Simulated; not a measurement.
# Ir: magnetic states, part 2 of 3

This session on Ir sets out to make a base run at the listed cell, then find which magnetic order is lowest.

DFT PBE, scalar-relativistic, plane waves, PAW.

## (5) Start: ferromagnetic

Input file input.yaml:

```yaml
crystal:
  lattice:
    - [12.23845525, 0.0, 0.0]
    - [0.0, 2.23343126, 0.0]
    - [0.0, 0.0, 7.1930008]
  atoms:
    - { symbol: Ir, position: [0.25, 0.0, 0.1639884], spin: 1.0 }
    - { symbol: Ir, position: [0.75, 0.0, 0.8360116], spin: 1.0 }
basis:
  ecutwfc: 420
kpoints:
  mp_grid: { grid: [4, 18, 6] }
hamiltonian:
  xc: pbe
scf:
  occupations: { method: gaussian, width: 0.1 }
  lower_state_search: "off"
output:
  forces: true
  stress: true
  eigenvalues: true
  populations: true
magnetization:
  spin_polarized: true
```

The run is started by

```
$ dft run input.yaml --threads 1 --pin off --max-ram 2560MiB --backend cpu --events-out ev --progress --plain --runs-dir out
```

Output:

```text
Warning: RAYON_NUM_THREADS=1 ignored (pool sized by the plan → 1); use --threads N
Engine: dft, aarch64-unknown-linux-gnu
Pseudopotentials: kind: paw
Pseudopotential: Ir, paw, valence charge 17, recommended cutoff 420 eV (normal), Ir.paw
Functional definition: PBE
  parameter kappa = 0.804
  parameter beta = 0.06672455060314922
  exchange = pbe_x(kappa = kappa, mu = beta*pi^2/3)
  correlation = pbe_c(beta = beta)
Crystal: 2 atoms, lattice volume = 196.612 Å³
Basis set: ecut = 420 eV, 3859 PW (Γ), exchange–correlation on 180×30×100 points (8 copies of the dense FFT grid, shifted against one another)
Bands: 22, of which v1, the nominal top of the filled ones, is band 17 counted from 1 (16 counted from 0)
Symmetry: 8 space group operations
Space group: Pmma (ITA 51), of the structure as read, at distance tolerance 5.8e-5 Å
Magnetic group: BNS 51.289 (UNI 387), of the structure as read, at distance tolerance 5.8e-5 Å
k-points: 120 of 432
Non-local potential: Ir, projectors of the file, l = 0: 3, l = 1: 2, l = 2: 2, l = 3: 1
PAW form: soft (Blöchl's): semilocal exchange-correlation on the pseudo side does not see the compensation charge
PAW one-centre angular grid: Ir, 590 points (default); XC on 64 Gauss nodes
Initial density: superposition of atomic densities (neutral atoms: chi_scale 0, normalization atom)
Starting moments: Σ|m| = 2 μB on 2 of 2 sites
Initial wavefunctions: pseudopotential atomic-orbital guess
Functional: x = pbe(κ = 0.804, μ = 0.2195149727645171), c = pbe(β = 0.06672455060314922)
iter 1 solved again at ethr=2.75e-3 eV; its pass at ethr=3.10e-3 eV (dr2=9.35e-1 eV) is discarded
SCF iter   1: F=—  HF=-23863.140221 eV  |F-HF|=—  |Δ(HF+E_count)|=         —  Δρ=2.08e-2 (↑1.86e-2 ↓2.08e-2)  dr2=9.33e-1  dr2_m=4.17e-1  M=1.105 μB ∫|m|=1.105 μB  β_m=0.30  ethr=2.75e-3  ⟨swp⟩=1.0  Hψ=30733  notcnv=0
preconditioner: auto → Resta (q_TF=auto, 2.036 Å⁻¹)  ε∞=4.5  [insulator: Δε(μ)=0.164 eV  Ē_g=5.980 eV  σ=0.100 eV  W_gap=0.75  n_scr=30 (ndim 8)  ℏωp=11.2 eV  f_vac=0.615  D(μ)=3.34/eV (n_scr^D=18)  ε∞_Penn≈4.5  vacuum switching on, ρ_ref=2.6e-3 e/Å³]
spin=Collinear: Resta preconditioning applied to the charge; magnetization (m = ρ↑ − ρ↓) channel mixes plain (no charge-response kernel on spin).
SCF iter   2: F=—  HF=-23863.004670 eV  |F-HF|=—  |Δ(HF+E_count)|=   1.36e-1  Δρ=1.37e-2 (↑1.37e-2 ↓1.19e-2)  dr2=3.02e-1  dr2_m=2.01e-1  M=1.111 μB ∫|m|=1.113 μB  β_m=0.30  ethr=2.75e-3  ⟨swp⟩=1.7  Hψ=5648  notcnv=0
preconditioner: auto → LDOS  [metal: Δε(μ)=0.004 eV  Ē_g=5.892 eV  σ=0.100 eV  W_gap=0.02  n_scr=30 (ndim 8)  ℏωp=11.2 eV  f_vac=0.614  D(μ)=4.72/eV (n_scr^D=32)]
spin=Collinear: LDOS preconditioning applied to the charge; magnetization (m = ρ↑ − ρ↓) channel mixes plain (no charge-response kernel on spin).
SCF iter   3: F=—  HF=-23862.943971 eV  |F-HF|=—  |Δ(HF+E_count)|=   6.07e-2  Δρ=8.96e-3 (↑8.96e-3 ↓6.82e-3)  dr2=3.80e-2  dr2_m=1.03e-1  M=1.111 μB ∫|m|=1.128 μB  β_m=0.30  ethr=8.88e-4  ⟨swp⟩=2.1  Hψ=8004  notcnv=0  defer=47
SCF iter   4: F=—  HF=-23862.947343 eV  |F-HF|=—  |Δ(HF+E_count)|=   3.37e-3  Δρ=5.69e-3 (↑5.20e-3 ↓5.69e-3)  dr2=1.74e-3  dr2_m=5.28e-2  M=1.111 μB ∫|m|=1.130 μB  β_m=0.30  ethr=1.12e-4  ⟨swp⟩=2.1  Hψ=9727  notcnv=0  defer=75
SCF iter   5: F=—  HF=-23862.956414 eV  |F-HF|=—  |Δ(HF+E_count)|=   9.07e-3  Δρ=4.07e-3 (↑3.73e-3 ↓4.07e-3)  dr2=7.29e-4  dr2_m=2.71e-2  M=1.111 μB ∫|m|=1.131 μB  β_m=0.30  ethr=5.13e-6  ⟨swp⟩=2.8  Hψ=9115  notcnv=0  defer=75
SCF iter   6: F=—  HF=-23862.961386 eV  |F-HF|=—  |Δ(HF+E_count)|=   4.97e-3  Δρ=2.80e-3 (↑2.80e-3 ↓2.76e-3)  dr2=2.51e-5  dr2_m=1.39e-2  M=1.111 μB ∫|m|=1.132 μB  β_m=0.30  ethr=2.14e-6  ⟨swp⟩=2.1  Hψ=8303  notcnv=0  defer=75
Mixer restart at iter 6: flushing history
spin-set hold released at iteration 6 (site moments contracting): the magnetisation degrees of freedom join the quasi-Newton model from the next iteration; the mixer history was flushed
SCF iter   7: F=—  HF=-23862.963760 eV  |F-HF|=—  |Δ(HF+E_count)|=   2.37e-3  Δρ=2.00e-3 (↑2.00e-3 ↓1.99e-3)  dr2=5.39e-6  dr2_m=7.20e-3  M=1.111 μB ∫|m|=1.133 μB  β_m=0.65  ethr=7.39e-8  ⟨swp⟩=2.2  Hψ=9822  notcnv=0  defer=75
SCF iter   8: F=—  HF=-23862.966421 eV  |F-HF|=—  |Δ(HF+E_count)|=   2.66e-3  Δρ=5.74e-5 (↑4.92e-5 ↓5.74e-5)  dr2=1.47e-6  dr2_m=4.75e-6  M=1.111 μB ∫|m|=1.135 μB  β_m=0.70  ethr=1.58e-8  ⟨swp⟩=3.4  Hψ=13937  notcnv=0  defer=75
SCF iter   9: F=—  HF=-23862.966580 eV  |F-HF|=—  |Δ(HF+E_count)|=   1.59e-4  Δρ=2.49e-5 (↑1.35e-5 ↓2.49e-5)  dr2=3.11e-7  dr2_m=6.25e-7  M=1.111 μB ∫|m|=1.135 μB  β_m=0.85  ethr=4.31e-9  ⟨swp⟩=2.1  Hψ=8984  notcnv=0  defer=70
SCF iter  10: F=-23862.966580 eV  HF=-23862.966580 eV  |F-HF|=2.63e-8  |Δ(HF+E_count)|=   3.60e-7  Δρ=2.39e-6 (↑2.17e-6 ↓2.39e-6)  dr2=4.15e-8  dr2_m=6.69e-10  M=1.111 μB ∫|m|=1.135 μB  ethr=2.94e-10  ⟨swp⟩=7.2  Hψ=22259  notcnv=0
SCF 1 converged in 10 iterations: F = -23862.966580 eV  dr2 = 4.15e-8
SCF converged after 10 iterations
Magnetization: 1.1111 μB (17.5555 up, 16.4445 down)
Absolute magnetization: 1.1349 μB (∫|ρ↑−ρ↓|, with the PAW one-centre terms)
Spin contamination: 0.0009 ħ² per cell (⟨S²⟩ above its minimum at these occupations)
Per-site moments (μB) at R_I (Å): [(0.4085779503639503, 0.9212903947500001), (0.40857795036395017, 0.9212903947500001)]
Free energy (F): -23862.966580 eV
Harris-Foulkes:  -23862.966580 eV  (|F-HF|=2.63e-8)
Internal energy: -23862.949997 eV  (E = F + TS)
E sigma→0 (E₀):  -23862.958289 eV
Entropy (-TS):   -0.016584 eV (-8.292 meV/atom)
Fermi energy:    -1.273077 eV
--- Per-component energies (eV) ---
  E_band       = -1032.859074
  E_kinetic    = 1240.285709
  E_local      = -8630.800678  (includes V_loc(G=0)·N_el)
  E_nonlocal   = 153.982939
  E_hartree    = 3630.117113
  E_xc         = -527.979246
  E_vxc        = -588.946746  (∫ρ·V_xc dr)
  E_paw        = -18449.377563  (= ΣΔE_a)
  E_vpaw       = -467.619346  (= ΣTr[D̂ρ^β])
  E_aug_tail   = 0.000128  (compensation charges beyond the density's cutoff)
  E_ewald      = -1279.178398
  E_smearing   = -0.016584  (= −TS)
  E_closure    = -0.000000  (closes the sum)
  Σ components = -23862.966580   (vs F -23862.966580, Δ=0.00e0)
--- Forces (eV/Å), atoms counted from 1 ---
  atom   1  Ir     0.00000000     0.00000000    -0.00096650
  atom   2  Ir     0.00000000     0.00000000     0.00096650
  max |Σ_I F_I| component: 0.00e0 eV/Å
--- Stress (GPa, compression-positive) ---
       -0.018344       0.000000       0.000000
        0.000000       4.557364       0.000000
        0.000000       0.000000      -0.011757
  P = ⅓ Tr σ = 1.5091 GPa (15.091 kbar)
--- Band table (eV; the first three rows and the last of 240) ---
  k-point 0 ↑: bands = ["-93.1308", "-93.1308", "-49.8052", "-49.8052", "-49.8051", "-49.8051", "-49.2694", "-49.2694", "-8.9073", "-8.9069", "-3.6899", "-3.6314", "-3.2145", "-3.2110", "-3.2094", "-3.2055", "0.9989", "0.9989", "0.9990", "0.9990", "1.2300", "1.7619"]
  k-point 1 ↑: bands = ["-93.1308", "-93.1308", "-49.8052", "-49.8052", "-49.8051", "-49.8051", "-49.2694", "-49.2694", "-8.9073", "-8.9069", "-3.6831", "-3.6280", "-3.2132", "-3.2112", "-3.2080", "-3.2065", "0.9989", "0.9989", "0.9990", "0.9990", "1.2646", "1.6371"]
  k-point 2 ↑: bands = ["-93.1308", "-93.1308", "-49.8052", "-49.8052", "-49.8051", "-49.8051", "-49.2694", "-49.2694", "-8.9072", "-8.9069", "-3.6688", "-3.6216", "-3.2114", "-3.2104", "-3.2085", "-3.2051", "0.9989", "0.9989", "0.9990", "0.9990", "1.3459", "1.4257"]
  k-point 119 ↓: bands = ["-92.6104", "-92.6104", "-51.6809", "-51.6809", "-49.0872", "-49.0872", "-49.0872", "-49.0872", "-5.9646", "-5.9646", "-5.9642", "-5.9642", "-0.9849", "-0.9849", "-0.9831", "-0.9831", "0.0289", "0.0289", "4.5918", "4.5918", "8.9872", "8.9872"]
--- Löwdin populations: 2 sites ---
  site symbol       q [e]    m [muB]
     0     Ir     16.9464     0.5582
     1     Ir     16.9464     0.5582
  spilling = 0.003156 (of n_electrons = 34.000000)
```

It took 69 s on 1 thread of Arm Neoverse V2, shared host; peak memory 0.89 GiB.

Result: -11931.4791 eV/atom at zero smearing, pressure 1.51 GPa and no gap on the mesh. Site moments in spheres: Ir +0.41 (×2) μB; cell moment 1.11 μB. The log warns that the state wasn't tested for a lower one.

## (6) Start: large parallel starting moments

input.yaml: that of step 5 with these lines changed.

```diff
@@ -6,4 +6,4 @@
   atoms:
-    - { symbol: Ir, position: [0.25, 0.0, 0.1639884], spin: 1.0 }
-    - { symbol: Ir, position: [0.75, 0.0, 0.8360116], spin: 1.0 }
+    - { symbol: Ir, position: [0.25, 0.0, 0.1639884], spin: 2.5 }
+    - { symbol: Ir, position: [0.75, 0.0, 0.8360116], spin: 2.5 }
 basis:
```

The run is started by

```
$ dft run input.yaml --threads 1 --pin off --max-ram 2560MiB --backend cpu --events-out ev --progress --plain --runs-dir out
```

Output:

```text
Warning: RAYON_NUM_THREADS=1 ignored (pool sized by the plan → 1); use --threads N
Engine: dft, aarch64-unknown-linux-gnu
Pseudopotentials: kind: paw
Pseudopotential: Ir, paw, valence charge 17, recommended cutoff 420 eV (normal), Ir.paw
Functional definition: PBE
  parameter kappa = 0.804
  parameter beta = 0.06672455060314922
  exchange = pbe_x(kappa = kappa, mu = beta*pi^2/3)
  correlation = pbe_c(beta = beta)
Crystal: 2 atoms, lattice volume = 196.612 Å³
Basis set: ecut = 420 eV, 3859 PW (Γ), exchange–correlation on 180×30×100 points (8 copies of the dense FFT grid, shifted against one another)
Bands: 24, of which v1, the nominal top of the filled ones, is band 17 counted from 1 (16 counted from 0)
Symmetry: 8 space group operations
Space group: Pmma (ITA 51), of the structure as read, at distance tolerance 5.8e-5 Å
Magnetic group: BNS 51.289 (UNI 387), of the structure as read, at distance tolerance 5.8e-5 Å
k-points: 120 of 432
Non-local potential: Ir, projectors of the file, l = 0: 3, l = 1: 2, l = 2: 2, l = 3: 1
PAW form: soft (Blöchl's): semilocal exchange-correlation on the pseudo side does not see the compensation charge
PAW one-centre angular grid: Ir, 590 points (default); XC on 64 Gauss nodes
Initial density: superposition of atomic densities (neutral atoms: chi_scale 0, normalization atom)
Starting moments: Σ|m| = 5 μB on 2 of 2 sites
Initial wavefunctions: pseudopotential atomic-orbital guess
Functional: x = pbe(κ = 0.804, μ = 0.2195149727645171), c = pbe(β = 0.06672455060314922)
iter 1 solved again at ethr=2.38e-3 eV; its pass at ethr=3.10e-3 eV (dr2=8.08e-1 eV) is discarded
SCF iter   1: F=—  HF=-23862.382638 eV  |F-HF|=—  |Δ(HF+E_count)|=         —  Δρ=2.99e-2 (↑2.19e-2 ↓2.99e-2)  dr2=8.03e-1  dr2_m=1.11e0  M=2.446 μB ∫|m|=2.451 μB  β_m=0.30  ethr=2.38e-3  ⟨swp⟩=1.0  Hψ=33031  notcnv=0
Mixer restart at iter 1: flushing history
preconditioner: auto → Resta (q_TF=auto, 2.036 Å⁻¹)  ε∞=3.5  [insulator: Δε(μ)=0.196 eV  Ē_g=7.077 eV  σ=0.100 eV  W_gap=0.56  n_scr=30 (ndim 8)  ℏωp=11.2 eV  f_vac=0.615  D(μ)=3.48/eV (n_scr^D=22)  ε∞_Penn≈3.5  vacuum switching on, ρ_ref=3.6e-3 e/Å³]
spin=Collinear: Resta preconditioning applied to the charge; magnetization (m = ρ↑ − ρ↓) channel mixes plain (no charge-response kernel on spin).
spin-set hold released at iteration 1 (the charge has settled, or the pull on large starting moments outlasts its swing): the magnetisation degrees of freedom join the quasi-Newton model from the next iteration; the mixer history was flushed
SCF iter   2: F=—  HF=-23862.511532 eV  |F-HF|=—  |Δ(HF+E_count)|=   1.29e-1  Δρ=2.11e-2 (↑1.73e-2 ↓2.11e-2)  dr2=3.13e-1  dr2_m=6.13e-1  M=2.384 μB ∫|m|=2.387 μB  β_m=0.65  ethr=2.36e-3  ⟨swp⟩=1.9  Hψ=6644  notcnv=0
preconditioner: auto → LDOS  [metal: Δε(μ)=0.101 eV  Ē_g=6.889 eV  σ=0.100 eV  W_gap=0.46  n_scr=30 (ndim 8)  ℏωp=11.2 eV  f_vac=0.614  D(μ)=3.95/eV (n_scr^D=26)]
spin=Collinear: LDOS preconditioning applied to the charge; magnetization (m = ρ↑ − ρ↓) channel mixes plain (no charge-response kernel on spin).
SCF iter   3: F=—  HF=-23862.898588 eV  |F-HF|=—  |Δ(HF+E_count)|=   3.87e-1  Δρ=1.00e-2 (↑1.00e-2 ↓6.90e-3)  dr2=7.70e-2  dr2_m=1.10e-1  M=1.427 μB ∫|m|=1.458 μB  β_m=0.82  ethr=9.20e-4  ⟨swp⟩=2.6  Hψ=10186  notcnv=0  defer=76
SCF iter   4: F=—  HF=-23862.935633 eV  |F-HF|=—  |Δ(HF+E_count)|=   3.70e-2  Δρ=4.70e-3 (↑4.37e-3 ↓4.70e-3)  dr2=4.39e-3  dr2_m=3.44e-2  M=1.195 μB ∫|m|=1.229 μB  β_m=0.91  ethr=2.26e-4  ⟨swp⟩=2.2  Hψ=10212  notcnv=0  defer=233
SCF iter   5: F=—  HF=-23862.965671 eV  |F-HF|=—  |Δ(HF+E_count)|=   3.00e-2  Δρ=1.60e-3 (↑1.60e-3 ↓1.12e-3)  dr2=5.35e-3  dr2_m=2.50e-3  M=1.112 μB ∫|m|=1.139 μB  β_m=0.96  ethr=1.29e-5  ⟨swp⟩=2.1  Hψ=11251  notcnv=0  defer=320
SCF iter   6: F=—  HF=-23862.965769 eV  |F-HF|=—  |Δ(HF+E_count)|=   9.74e-5  Δρ=8.46e-4 (↑8.46e-4 ↓7.97e-4)  dr2=3.02e-4  dr2_m=1.03e-3  M=1.111 μB ∫|m|=1.132 μB  β_m=0.83  ethr=1.29e-5  ⟨swp⟩=2.1  Hψ=8763  notcnv=0  defer=320
SCF iter   7: F=—  HF=-23862.966388 eV  |F-HF|=—  |Δ(HF+E_count)|=   6.19e-4  Δρ=1.50e-4 (↑1.50e-4 ↓1.42e-4)  dr2=1.88e-5  dr2_m=3.55e-5  M=1.111 μB ∫|m|=1.134 μB  β_m=0.87  ethr=8.87e-7  ⟨swp⟩=2.0  Hψ=9306  notcnv=0  defer=320
SCF iter   8: F=—  HF=-23862.966582 eV  |F-HF|=—  |Δ(HF+E_count)|=   1.94e-4  Δρ=5.05e-5 (↑5.05e-5 ↓2.62e-5)  dr2=1.24e-5  dr2_m=1.28e-6  M=1.111 μB ∫|m|=1.135 μB  β_m=0.77  ethr=5.52e-8  ⟨swp⟩=2.7  Hψ=8989  notcnv=0  defer=320
SCF iter   9: F=—  HF=-23862.966580 eV  |F-HF|=—  |Δ(HF+E_count)|=   1.61e-6  Δρ=1.91e-5 (↑1.91e-5 ↓1.87e-5)  dr2=8.40e-7  dr2_m=4.35e-7  M=1.111 μB ∫|m|=1.135 μB  β_m=0.75  ethr=3.65e-8  ⟨swp⟩=2.0  Hψ=7658  notcnv=0  defer=320
iter 10 did not close the SCF: its close was put off for a magnetic moment that had not settled (scf_convergence_deferred on its scf_iter line)
SCF iter  10: F=-23862.966580 eV  HF=-23862.966580 eV  |F-HF|=4.46e-9  |Δ(HF+E_count)|=   3.98e-7  Δρ=4.87e-6 (↑4.87e-6 ↓2.40e-6)  dr2=2.72e-8  dr2_m=1.43e-8  M=1.111 μB ∫|m|=1.135 μB  β_m=0.85  ethr=2.94e-10  ⟨swp⟩=5.8  Hψ=25967  notcnv=0
iter 11 did not close the SCF: its close was put off for a magnetic moment that had not settled (scf_convergence_deferred on its scf_iter line)
SCF iter  11: F=-23862.966580 eV  HF=-23862.966580 eV  |F-HF|=2.47e-9  |Δ(HF+E_count)|=   1.80e-9  Δρ=2.46e-6 (↑2.16e-6 ↓2.46e-6)  dr2=3.10e-9  dr2_m=7.31e-9  M=1.111 μB ∫|m|=1.135 μB  β_m=0.92  ethr=8.00e-11  ⟨swp⟩=1.9  Hψ=16104  notcnv=0
SCF iter  12: F=-23862.966580 eV  HF=-23862.966580 eV  |F-HF|=2.55e-11  |Δ(HF+E_count)|=   3.71e-9  Δρ=1.49e-7 (↑1.49e-7 ↓9.61e-8)  dr2=4.59e-11  dr2_m=8.80e-12  M=1.111 μB ∫|m|=1.135 μB  ethr=9.11e-12  ⟨swp⟩=1.2  Hψ=15759  notcnv=0
SCF 1 converged in 12 iterations: F = -23862.966580 eV  dr2 = 4.59e-11
SCF converged after 12 iterations
Magnetization: 1.1111 μB (17.5555 up, 16.4445 down)
Absolute magnetization: 1.1349 μB (∫|ρ↑−ρ↓|, with the PAW one-centre terms)
Spin contamination: 0.0009 ħ² per cell (⟨S²⟩ above its minimum at these occupations)
Per-site moments (μB) at R_I (Å): [(0.408582450367377, 0.9212903947500001), (0.40858245036737706, 0.9212903947500001)]
Free energy (F): -23862.966580 eV
Harris-Foulkes:  -23862.966580 eV  (|F-HF|=2.55e-11)
Internal energy: -23862.949999 eV  (E = F + TS)
E sigma→0 (E₀):  -23862.958290 eV
Entropy (-TS):   -0.016582 eV (-8.291 meV/atom)
Fermi energy:    -1.273159 eV
--- Per-component energies (eV) ---
  E_band       = -1032.862231
  E_kinetic    = 1240.285802
  E_local      = -8630.802398  (includes V_loc(G=0)·N_el)
  E_nonlocal   = 153.982777
  E_hartree    = 3630.118806
  E_xc         = -527.979331
  E_vxc        = -588.946870  (∫ρ·V_xc dr)
  E_paw        = -18449.377384  (= ΣΔE_a)
  E_vpaw       = -467.619304  (= ΣTr[D̂ρ^β])
  E_aug_tail   = 0.000128  (compensation charges beyond the density's cutoff)
  E_ewald      = -1279.178398
  E_smearing   = -0.016582  (= −TS)
  E_closure    = 0.000000  (closes the sum)
  Σ components = -23862.966580   (vs F -23862.966580, Δ=0.00e0)
--- Forces (eV/Å), atoms counted from 1 ---
  atom   1  Ir     0.00000000     0.00000000    -0.00099115
  atom   2  Ir     0.00000000     0.00000000     0.00099115
  max |Σ_I F_I| component: 0.00e0 eV/Å
--- Stress (GPa, compression-positive) ---
       -0.018349       0.000000       0.000000
        0.000000       4.557221       0.000000
        0.000000       0.000000      -0.011767
  P = ⅓ Tr σ = 1.5090 GPa (15.090 kbar)
--- Band table (eV; the first three rows and the last of 240) ---
  k-point 0 ↑: bands = ["-93.1309", "-93.1309", "-49.8053", "-49.8053", "-49.8052", "-49.8052", "-49.2695", "-49.2695", "-8.9075", "-8.9071", "-3.6900", "-3.6315", "-3.2146", "-3.2111", "-3.2095", "-3.2056", "0.9988", "0.9988", "0.9988", "0.9988", "1.2300", "1.7618", "1.8341", "1.9464"]
  k-point 1 ↑: bands = ["-93.1309", "-93.1309", "-49.8053", "-49.8053", "-49.8052", "-49.8052", "-49.2695", "-49.2695", "-8.9075", "-8.9071", "-3.6832", "-3.6280", "-3.2133", "-3.2113", "-3.2081", "-3.2065", "0.9988", "0.9988", "0.9988", "0.9989", "1.2646", "1.6370", "1.7117", "1.9267"]
  k-point 2 ↑: bands = ["-93.1309", "-93.1309", "-49.8053", "-49.8053", "-49.8052", "-49.8052", "-49.2695", "-49.2695", "-8.9074", "-8.9070", "-3.6689", "-3.6217", "-3.2114", "-3.2105", "-3.2086", "-3.2051", "0.9988", "0.9988", "0.9988", "0.9989", "1.3459", "1.4257", "1.5098", "1.8740"]
  k-point 119 ↓: bands = ["-92.6105", "-92.6105", "-51.6810", "-51.6810", "-49.0873", "-49.0873", "-49.0872", "-49.0872", "-5.9647", "-5.9647", "-5.9643", "-5.9643", "-0.9850", "-0.9850", "-0.9831", "-0.9831", "0.0288", "0.0288", "4.5917", "4.5917", "8.9871", "8.9871", "9.4848", "9.4848"]
--- Löwdin populations: 2 sites ---
  site symbol       q [e]    m [muB]
     0     Ir     16.9464     0.5582
     1     Ir     16.9464     0.5582
  spilling = 0.003156 (of n_electrons = 34.000000)
```

It took 87 s on 1 thread of Arm Neoverse V2, shared host; peak memory 0.93 GiB.

Result: -11931.4791 eV/atom at zero smearing, pressure 1.51 GPa and no gap on the mesh. Site moments in spheres: Ir +0.41 (×2) μB; cell moment 1.11 μB.

## (7) Start: antiferromagnetic in the cell, signs +-

input.yaml: that of step 6 with these lines changed.

```diff
@@ -6,4 +6,4 @@
   atoms:
-    - { symbol: Ir, position: [0.25, 0.0, 0.1639884], spin: 2.5 }
-    - { symbol: Ir, position: [0.75, 0.0, 0.8360116], spin: 2.5 }
+    - { symbol: Ir, position: [0.25, 0.0, 0.1639884], spin: 1.0 }
+    - { symbol: Ir, position: [0.75, 0.0, 0.8360116], spin: -1.0 }
 basis:
```

The run is started by

```
$ dft run input.yaml --threads 1 --pin off --max-ram 2560MiB --backend cpu --events-out ev --progress --plain --runs-dir out
```

Output, shortened:

```text
Warning: RAYON_NUM_THREADS=1 ignored (pool sized by the plan → 1); use --threads N
[...]
Pseudopotentials: kind: paw
Pseudopotential: Ir, paw, valence charge 17, recommended cutoff 420 eV (normal), Ir.paw
Functional definition: PBE
[...]
Crystal: 2 atoms, lattice volume = 196.612 Å³
Basis set: ecut = 420 eV, 3859 PW (Γ), exchange–correlation on 180×30×100 points (8 copies of the dense FFT grid, shifted against one another)
[...]
  atom   2  Ir     0.00000000     0.00000000     0.00095042
[...]
--- Stress (GPa, compression-positive) ---
       -0.018116       0.000000       0.000000
        0.000000       4.557597       0.000000
        0.000000       0.000000      -0.011728
  P = ⅓ Tr σ = 1.5093 GPa (15.093 kbar)
--- Band table (eV; the first three rows and the last of 240) ---
[... band rows left out ...]
[...]
--- Löwdin populations: 2 sites ---
  site symbol       q [e]    m [muB]
     0     Ir     16.9463     0.5582
     1     Ir     16.9464    -0.5582
  spilling = 0.003156 (of n_electrons = 34.000000)
```

It took 2.1 min on 1 thread of Arm Neoverse V2, shared host; peak memory 0.95 GiB.

Read-out: -11931.4791 eV/atom at zero smearing, pressure 1.51 GPa and no gap on the mesh. Site moments in spheres: Ir +0.41, Ir -0.41 μB; cell moment 0.00 μB. The log warns that the state wasn't tested for a lower one.

## (8) Start: antiferromagnetic, doubled cell, propagation vector (0, 0, 1/2)

Input file input.yaml:

```yaml
crystal:
  lattice:
    - [12.23845525, 0.0, 0.0]
    - [0.0, 2.23343126, 0.0]
    - [0.0, 0.0, 14.3860016]
  atoms:
    - { symbol: Ir, position: [0.25, 0.0, 0.0819942], spin: 1.0 }
    - { symbol: Ir, position: [0.75, 0.0, 0.4180058], spin: 1.0 }
    - { symbol: Ir, position: [0.25, 0.0, 0.5819942], spin: -1.0 }
    - { symbol: Ir, position: [0.75, 0.0, 0.9180058], spin: -1.0 }
basis:
  ecutwfc: 420
kpoints:
  mp_grid: { grid: [4, 18, 3] }
hamiltonian:
  xc: pbe
scf:
  occupations: { method: gaussian, width: 0.1 }
  lower_state_search: "off"
output:
  forces: true
  stress: true
  eigenvalues: true
  populations: true
magnetization:
  spin_polarized: true
```

The run is started by

```
$ dft run input.yaml --threads 1 --pin off --max-ram 2560MiB --backend cpu --events-out ev --progress --plain --runs-dir out
```

Output, shortened:

```text
[...]
SCF converged after 11 iterations
Magnetization: 0.0000 μB (34.0000 up, 34.0000 down)
Absolute magnetization: 2.2690 μB (∫|ρ↑−ρ↓|, with the PAW one-centre terms)
Spin contamination: 0.9732 ħ² per cell (⟨S²⟩ above its minimum at these occupations)
[...]
       -0.018137       0.000000       0.000000
        0.000000       4.557513       0.000000
        0.000000       0.000000      -0.011721
  P = ⅓ Tr σ = 1.5092 GPa (15.092 kbar)
--- Band table (eV; the first three rows and the last of 120) ---
[...]
--- Löwdin populations: 4 sites ---
  site symbol       q [e]    m [muB]
     0     Ir     16.9464     0.5582
     1     Ir     16.9464     0.5582
     2     Ir     16.9464    -0.5582
     3     Ir     16.9464    -0.5582
  spilling = 0.003156 (of n_electrons = 68.000000)
```

It took 84 s on 1 thread of Arm Neoverse V2, shared host; peak memory 1.3 GiB.

Read-out: -11931.4791 eV/atom at zero smearing, pressure 1.51 GPa and no gap on the mesh. Site moments in spheres: Ir +0.41 (×2), Ir -0.41 (×2) μB; cell moment 0.00 μB.

(Continued in part 3 of 3.)
